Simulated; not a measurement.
# C₂H₅B₂N: a few dozen steps of dynamics

Aim: follow C₂H₅B₂N for 30 steps at constant energy (700 K) and see how far bonds stretch and how energy moves between motion and potential.

The runs use an electronic-structure code, Gaussian basis; PBE/6-31G* with D3(BJ) with three-body dispersion.

## (1) The geometry

The geometry comes from an earlier relaxation with PBE0-D4 in a triple-zeta def2 set; it is a stationary point, not always the lowest conformer.

SMILES `BB1C=NC1`, 10 atoms, charge 0, spin multiplicity 1.

Atoms are counted from 1 here; the program's logs count them from 0.

Bond lengths: B1–B2 1.652 Å, B1–H6 1.199 Å, B1–H7 1.199 Å, B2–C3 1.518 Å, B2–C5 1.595 Å, C3–N4 1.304 Å, C3–H8 1.086 Å, N4–C5 1.487 Å, C5–H9 1.086 Å, C5–H10 1.090 Å. Angles: B2–B1–H6 122.1°, B2–B1–H7 121.3°, H6–B1–H7 116.6°, B1–B2–C3 133.8°, B1–B2–C5 129.2°, C3–B2–C5 86.0°, B2–C3–N4 86.0°, B2–C3–H8 145.1°, N4–C3–H8 122.7°, C3–N4–C5 98.9°, B2–C5–N4 77.5°, B2–C5–H9 115.8°, B2–C5–H10 122.4°, N4–C5–H9 110.3°, N4–C5–H10 114.6°, H9–C5–H10 111.4°.

## (2) Dynamics

The input, in.yaml:

```yaml
crystal:
  periodic: [false, false, false]
  atoms:
    - {symbol: B, position_ang: [-1.324264, 0.605873, -1.045033]}
    - {symbol: B, position_ang: [-0.381564, -0.048653, 0.142849]}
    - {symbol: C, position_ang: [0.203346, -1.429248, 0.379304]}
    - {symbol: N, position_ang: [1.368120, -0.845000, 0.324916]}
    - {symbol: C, position_ang: [0.967578, 0.511711, 0.782893]}
    - {symbol: H, position_ang: [-2.451031, 0.960737, -0.840700]}
    - {symbol: H, position_ang: [-0.894732, 0.793446, -2.148352]}
    - {symbol: H, position_ang: [0.072218, -2.493116, 0.206174]}
    - {symbol: H, position_ang: [0.990213, 0.565096, 1.867603]}
    - {symbol: H, position_ang: [1.533216, 1.328054, 0.333346]}
basis:
  gaussian: {orbitals: "6-31G*"}
hamiltonian: {xc: {name: PBE}, dispersion: d3bjatm}
md: {timestep: 1 fs, n_steps: 30, ensemble: nve, temperature: 700, initial_velocities: maxwell_boltzmann, seed: 134}
```

On the command line:

```console
$ dft run in.yaml --threads 2 --pin off --events-out ev --progress --plain --max-ram 4352MiB
```

The log of the run:

```text
Functional definition: PBE
  name "PBE"
  cite "Perdew, Burke & Ernzerhof, Phys. Rev. Lett. 77, 3865 (1996) doi:10.1103/PhysRevLett.77.3865"
  parent pbe
  parameter kappa = 0.804
  parameter beta = 0.06672455060314922
  exchange = pbe_x(kappa = kappa, mu = beta*pi^2/3)
  correlation = pbe_c(beta = beta)
1008 factors; their error is unknown
mean field evaluation 1: about -4982.2362 eV, gradient 4.7e1 eV
mean field evaluation 2: about -4966.4058 eV, gradient 8.8e1 eV
mean field evaluation 4: about -4987.8719 eV, gradient 9.4e0 eV
mean field evaluation 8: about -4988.0797 eV, gradient 1.0e-1 eV
mean field evaluation 16: about -4987.9863 eV, gradient 1.7e-4 eV
mean field -4987.98626277 eV, -183.3051141783 hartree, gradient 8.5e-6 eV, S^2 0.000000; 0 other end points of the search recorded, 0 dependent functions left out
the calculation of the forces begins
reference -4987.98628766 eV, -183.3051150931 hartree; 17, 17 occupied and 68, 68 virtual orbitals, 1008 factors
md step     0: t =     0.00 fs  T =   700.0 K  F+E_penalty+E_count = -4988.16974537 eV  E_kin = 0.723856 eV  conserved = -4987.44588938 eV  (30 SCF iters)
these checks for a lower state are left out or cut short: starts, cluster_reference, orbital_swaps, neighbouring_geometries, increment
1008 factors; their error is unknown
mean field -4987.96431589 eV, -183.3043076453 hartree, gradient 2.3e-5 eV, S^2 0.000000; 0 other end points of the search recorded, 0 dependent functions left out
the calculation of the forces begins
reference -4987.96434089 eV, -183.3043085642 hartree; 17, 17 occupied and 68, 68 virtual orbitals, 1008 factors
md step     1: t =     1.00 fs  T =   681.2 K  F+E_penalty+E_count = -4988.14799128 eV  E_kin = 0.704429 eV  conserved = -4987.44356259 eV  (31 SCF iters, 3 dispersion substeps)
these checks for a lower state are left out or cut short: starts, cluster_reference, orbital_swaps, neighbouring_geometries, increment
1008 factors; their error is unknown
mean field evaluation 32: about -4987.8527 eV, gradient 2.4e-5 eV
mean field -4987.85265190 eV, -183.3002040693 hartree, gradient 2.4e-5 eV, S^2 0.000000; 0 other end points of the search recorded, 0 dependent functions left out
the calculation of the forces begins
reference -4987.85267706 eV, -183.3002049940 hartree; 17, 17 occupied and 68, 68 virtual orbitals, 1008 factors
md step     2: t =     2.00 fs  T =   578.4 K  F+E_penalty+E_count = -4988.03679106 eV  E_kin = 0.598091 eV  conserved = -4987.43869967 eV  (31 SCF iters, 3 dispersion substeps)
[... from here on, the SCF cycles and remarks between the steps are left out ...]
md step     3: t =     3.00 fs  T =   457.1 K  F+E_penalty+E_count = -4987.90790876 eV  E_kin = 0.472662 eV  conserved = -4987.43524649 eV  (31 SCF iters, 3 dispersion substeps)
md step     4: t =     4.00 fs  T =   368.7 K  F+E_penalty+E_count = -4987.81536477 eV  E_kin = 0.381271 eV  conserved = -4987.43409345 eV  (31 SCF iters, 3 dispersion substeps)
md step     5: t =     5.00 fs  T =   331.6 K  F+E_penalty+E_count = -4987.77768912 eV  E_kin = 0.342912 eV  conserved = -4987.43477733 eV  (32 SCF iters, 3 dispersion substeps)
md step     6: t =     6.00 fs  T =   335.5 K  F+E_penalty+E_count = -4987.78381308 eV  E_kin = 0.346940 eV  conserved = -4987.43687334 eV  (33 SCF iters, 3 dispersion substeps)
md step     7: t =     7.00 fs  T =   349.7 K  F+E_penalty+E_count = -4987.80112795 eV  E_kin = 0.361600 eV  conserved = -4987.43952783 eV  (33 SCF iters, 3 dispersion substeps)
md step     8: t =     8.00 fs  T =   337.9 K  F+E_penalty+E_count = -4987.79047913 eV  E_kin = 0.349414 eV  conserved = -4987.44106490 eV  (33 SCF iters, 3 dispersion substeps)
md step     9: t =     9.00 fs  T =   284.2 K  F+E_penalty+E_count = -4987.73332467 eV  E_kin = 0.293913 eV  conserved = -4987.43941141 eV  (33 SCF iters, 3 dispersion substeps)
md step    10: t =    10.00 fs  T =   219.6 K  F+E_penalty+E_count = -4987.66144220 eV  E_kin = 0.227125 eV  conserved = -4987.43431728 eV  (33 SCF iters, 3 dispersion substeps)
md step    11: t =    11.00 fs  T =   212.7 K  F+E_penalty+E_count = -4987.65160814 eV  E_kin = 0.219906 eV  conserved = -4987.43170179 eV  (33 SCF iters, 3 dispersion substeps)
md step    12: t =    12.00 fs  T =   293.0 K  F+E_penalty+E_count = -4987.73933155 eV  E_kin = 0.302945 eV  conserved = -4987.43638691 eV  (33 SCF iters, 3 dispersion substeps)
md step    13: t =    13.00 fs  T =   402.7 K  F+E_penalty+E_count = -4987.85825001 eV  E_kin = 0.416425 eV  conserved = -4987.44182548 eV  (33 SCF iters, 3 dispersion substeps)
md step    14: t =    14.00 fs  T =   466.7 K  F+E_penalty+E_count = -4987.92518369 eV  E_kin = 0.482651 eV  conserved = -4987.44253309 eV  (32 SCF iters, 3 dispersion substeps)
md step    15: t =    15.00 fs  T =   465.3 K  F+E_penalty+E_count = -4987.92140402 eV  E_kin = 0.481166 eV  conserved = -4987.44023847 eV  (32 SCF iters, 3 dispersion substeps)
md step    16: t =    16.00 fs  T =   424.4 K  F+E_penalty+E_count = -4987.87660897 eV  E_kin = 0.438870 eV  conserved = -4987.43773935 eV  (32 SCF iters, 3 dispersion substeps)
md step    17: t =    17.00 fs  T =   378.9 K  F+E_penalty+E_count = -4987.82792433 eV  E_kin = 0.391789 eV  conserved = -4987.43613507 eV  (32 SCF iters, 3 dispersion substeps)
md step    18: t =    18.00 fs  T =   353.4 K  F+E_penalty+E_count = -4987.80074387 eV  E_kin = 0.365458 eV  conserved = -4987.43528626 eV  (51 SCF iters, 3 dispersion substeps)
md step    19: t =    19.00 fs  T =   360.6 K  F+E_penalty+E_count = -4987.80836751 eV  E_kin = 0.372876 eV  conserved = -4987.43549161 eV  (31 SCF iters, 3 dispersion substeps)
md step    20: t =    20.00 fs  T =   394.9 K  F+E_penalty+E_count = -4987.84630761 eV  E_kin = 0.408388 eV  conserved = -4987.43791941 eV  (32 SCF iters, 3 dispersion substeps)
md step    21: t =    21.00 fs  T =   421.3 K  F+E_penalty+E_count = -4987.87743625 eV  E_kin = 0.435639 eV  conserved = -4987.44179756 eV  (32 SCF iters, 3 dispersion substeps)
md step    22: t =    22.00 fs  T =   391.1 K  F+E_penalty+E_count = -4987.84745839 eV  E_kin = 0.404388 eV  conserved = -4987.44307036 eV  (31 SCF iters, 3 dispersion substeps)
md step    23: t =    23.00 fs  T =   296.9 K  F+E_penalty+E_count = -4987.74545042 eV  E_kin = 0.307054 eV  conserved = -4987.43839629 eV  (32 SCF iters, 3 dispersion substeps)
md step    24: t =    24.00 fs  T =   209.0 K  F+E_penalty+E_count = -4987.64744795 eV  E_kin = 0.216082 eV  conserved = -4987.43136611 eV  (32 SCF iters, 3 dispersion substeps)
md step    25: t =    25.00 fs  T =   216.4 K  F+E_penalty+E_count = -4987.65555172 eV  E_kin = 0.223786 eV  conserved = -4987.43176612 eV  (32 SCF iters, 3 dispersion substeps)
md step    26: t =    26.00 fs  T =   313.3 K  F+E_penalty+E_count = -4987.76340062 eV  E_kin = 0.323926 eV  conserved = -4987.43947479 eV  (32 SCF iters, 3 dispersion substeps)
md step    27: t =    27.00 fs  T =   401.6 K  F+E_penalty+E_count = -4987.85921973 eV  E_kin = 0.415248 eV  conserved = -4987.44397165 eV  (32 SCF iters, 3 dispersion substeps)
md step    28: t =    28.00 fs  T =   412.7 K  F+E_penalty+E_count = -4987.86893026 eV  E_kin = 0.426814 eV  conserved = -4987.44211668 eV  (31 SCF iters, 3 dispersion substeps)
md step    29: t =    29.00 fs  T =   362.1 K  F+E_penalty+E_count = -4987.81208726 eV  E_kin = 0.374391 eV  conserved = -4987.43769647 eV  (31 SCF iters, 3 dispersion substeps)
these checks for a lower state are left out or cut short: starts, cluster_reference, orbital_swaps, neighbouring_geometries, increment
1008 factors; their error is unknown
mean field evaluation 256: about -4987.5707 eV, gradient 9.8e-6 eV
mean field -4987.57073057 eV, -183.2898436516 hartree, gradient 9.8e-6 eV, S^2 0.000000; 0 other end points of the search recorded, 0 dependent functions left out
the calculation of the forces begins
reference -4987.57075636 eV, -183.2898445992 hartree; 17, 17 occupied and 68, 68 virtual orbitals, 1008 factors
1008 factors; their error is unknown
mean field -4987.57073057 eV, -183.2898436516 hartree, gradient 9.8e-6 eV, S^2 0.000000; 1 other end points of the search recorded, 0 dependent functions left out
the calculation of the forces begins
reference -4987.57075636 eV, -183.2898445992 hartree; 17, 17 occupied and 68, 68 virtual orbitals, 1008 factors
md step    30: t =    30.00 fs  T =   307.1 K  F+E_penalty+E_count = -4987.75217238 eV  E_kin = 0.317563 eV  conserved = -4987.43460896 eV  (52 SCF iters, 3 dispersion substeps)
Total energy: -4987.75219816 eV, -183.2965124627 hartree
Atom 0 at    -1.380844     0.626469    -1.036980 Å, force    -1.523404     1.160244    -1.572654 eV/Å
Atom 1 at    -0.350230    -0.018704     0.062141 Å, force     0.038687    -0.659794     0.764507 eV/Å
Atom 2 at     0.216170    -1.466949     0.312538 Å, force     0.704824     2.461523     0.873763 eV/Å
Atom 3 at     1.401037    -0.848276     0.406612 Å, force     0.132322    -1.471538    -0.786491 eV/Å
Atom 4 at     0.959474     0.500501     0.802356 Å, force     0.191083     1.244805     0.086164 eV/Å
Atom 5 at    -2.316815     1.512628    -0.750791 Å, force     1.260299    -1.400855    -0.184475 eV/Å
Atom 6 at    -1.373368     0.340142    -2.274674 Å, force     0.089062     0.321590     1.101517 eV/Å
Atom 7 at     0.134314    -2.534040     0.307304 Å, force    -0.200662    -0.877242    -0.422107 eV/Å
Atom 8 at     0.979641     0.547485     1.894541 Å, force    -0.334615    -0.029802     0.245569 eV/Å
Atom 9 at     1.583212     1.374273     0.449265 Å, force    -0.357597    -0.748931    -0.105793 eV/Å
Dipole moment:    -0.107049    -0.061264     0.157408 e Å
```

Run time: 43 s. Hardware: 2 threads of Arm Neoverse V1, shared host.

## (3) The trajectory

One row in 2; energies are counted from the first frame:

| time (fs) | T (K) | potential (meV) | conserved (meV) | B1–H6 (Å) |
| --- | --- | --- | --- | --- |
| 0.0 | 700 | 0.0 | 0.00 | 1.199 |
| 2.0 | 578 | 133.0 | 7.19 | 1.300 |
| 4.0 | 369 | 354.4 | 11.80 | 1.346 |
| 6.0 | 336 | 385.9 | 9.02 | 1.314 |
| 8.0 | 338 | 379.3 | 4.82 | 1.220 |
| 10.0 | 220 | 508.3 | 11.57 | 1.127 |
| 12.0 | 293 | 430.4 | 9.50 | 1.128 |
| 14.0 | 467 | 244.6 | 3.36 | 1.222 |
| 16.0 | 424 | 293.1 | 8.15 | 1.317 |
| 18.0 | 353 | 369.0 | 10.60 | 1.350 |
| 20.0 | 395 | 323.4 | 7.97 | 1.304 |
| 22.0 | 391 | 322.3 | 2.82 | 1.202 |
| 24.0 | 209 | 522.3 | 14.52 | 1.118 |
| 26.0 | 313 | 406.3 | 6.41 | 1.140 |
| 28.0 | 413 | 300.8 | 3.77 | 1.240 |
| 30.0 | 307 | 417.6 | 11.28 | 1.320 |

Positions (Å) and forces (eV/Å) at 30.0 fs:

```xyz
10

B    -1.381    0.626   -1.037   -1.523    1.160   -1.573
B    -0.350   -0.019    0.062    0.039   -0.660    0.765
C     0.216   -1.467    0.313    0.705    2.462    0.874
N     1.401   -0.848    0.407    0.132   -1.472   -0.786
C     0.959    0.501    0.802    0.191    1.245    0.086
H    -2.317    1.513   -0.751    1.260   -1.401   -0.184
H    -1.373    0.340   -2.275    0.089    0.322    1.102
H     0.134   -2.534    0.307   -0.201   -0.877   -0.422
H     0.980    0.547    1.895   -0.335   -0.030    0.246
H     1.583    1.374    0.449   -0.358   -0.749   -0.106
```

## (4) Outcome

```
                              quantity                          value
                                length             30 steps of 1.0 fs
     temperature, first and last frame                     700, 307 K
              temperature, second half  mean 357 K, from 209 to 465 K
                swing of the potential                        522 meV
largest change of the conserved energy                      14.52 meV
                        range of B1–H6               1.112 to 1.350 Å
```

What this shows: The temperature starts at 700 K and ranges from 209 to 700 K; in so small a system it swings widely. The conserved energy moves by 14.52 meV, 2.8 % of the potential's swing, so the step is short enough for this stretch. B1–H6 swings most, by 0.24 Å; no bond breaks. A run of 30 fs gives no averages.
